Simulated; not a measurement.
# Na3N: the cost of one run

Program: an electronic-structure code. These are calculated values, not measurements.

1 further run of the same task is left out (it didn't finish).

**1. The starting structure**

Symmetry: Fm-3m, No. 225, cubic system. Conventional cell: a = 6.293 Å, b = 6.293 Å, c = 6.293 Å, α = 90.00°, β = 90.00°, γ = 90.00°. Around Na (site symmetry m-3m) lie 8 Na at 2.73 Å. Na (site symmetry -43m) is surrounded by 4 Na at 2.73 Å and 4 N at 2.73 Å. N (site symmetry m-3m) is surrounded by 8 Na at 2.73 Å.

As a file:

```cif
data_structure
_symmetry_space_group_name_H-M 'Fm-3m'
_symmetry_Int_Tables_number 225
_cell_length_a 6.2932
_cell_length_b 6.2932
_cell_length_c 6.2932
_cell_angle_alpha 90.000
_cell_angle_beta 90.000
_cell_angle_gamma 90.000
_cell_volume 249.23
loop_
_atom_site_label
_atom_site_type_symbol
_atom_site_symmetry_multiplicity
_atom_site_Wyckoff_symbol
_atom_site_fract_x
_atom_site_fract_y
_atom_site_fract_z
_atom_site_occupancy
Na1 Na 4 b 0.50000 0.00000 0.00000 1
Na2 Na 8 c 0.25000 0.25000 0.75000 1
N1 N 4 a 0.00000 0.00000 0.00000 1
```

The structure comes from the Materials Project (structure only).

**2. Functional and cell changed: PBE**

Against the listed cell: strain xx, yy, zz, yz, xz, xy = -3.8, -3.8, -3.8, +0.0, +0.0, +0.0 %.

The input, input.yaml:

```yaml
crystal:
  lattice:
    - [0.0, 3.0276707418, 3.0276707418]
    - [3.0276707418, 0.0, 3.0276707418]
    - [3.0276707418, 3.0276707418, 0.0]
  atoms:
    - { symbol: Na, position: [0.5, 0.5, 0.5] }
    - { symbol: Na, position: [0.75, 0.75, 0.75] }
    - { symbol: Na, position: [0.25, 0.25, 0.25] }
    - { symbol: "N", position: [0.0, 0.0, 0.0] }
basis:
  ecutwfc: 420
kpoints:
  mp_grid: { grid: [12, 12, 12] }
hamiltonian:
  xc: pbe
scf:
  occupations: { method: gaussian, width: 0.1 }
output:
  forces: true
  stress: true
  eigenvalues: true
  populations: true
  write_density: true
  write_potential: true
  elf: true
  volumetric_format: npy
```

The run is started by

```console
> dft run input.yaml --threads 1 --pin off --max-ram 1331MiB --backend cpu --events-out ev --progress --plain --runs-dir out
```

Q: Estimate wall time and peak memory on 1 thread of an x86-64 CPU, shared host.

About 5.6 s, with a peak of 0.47 GiB.
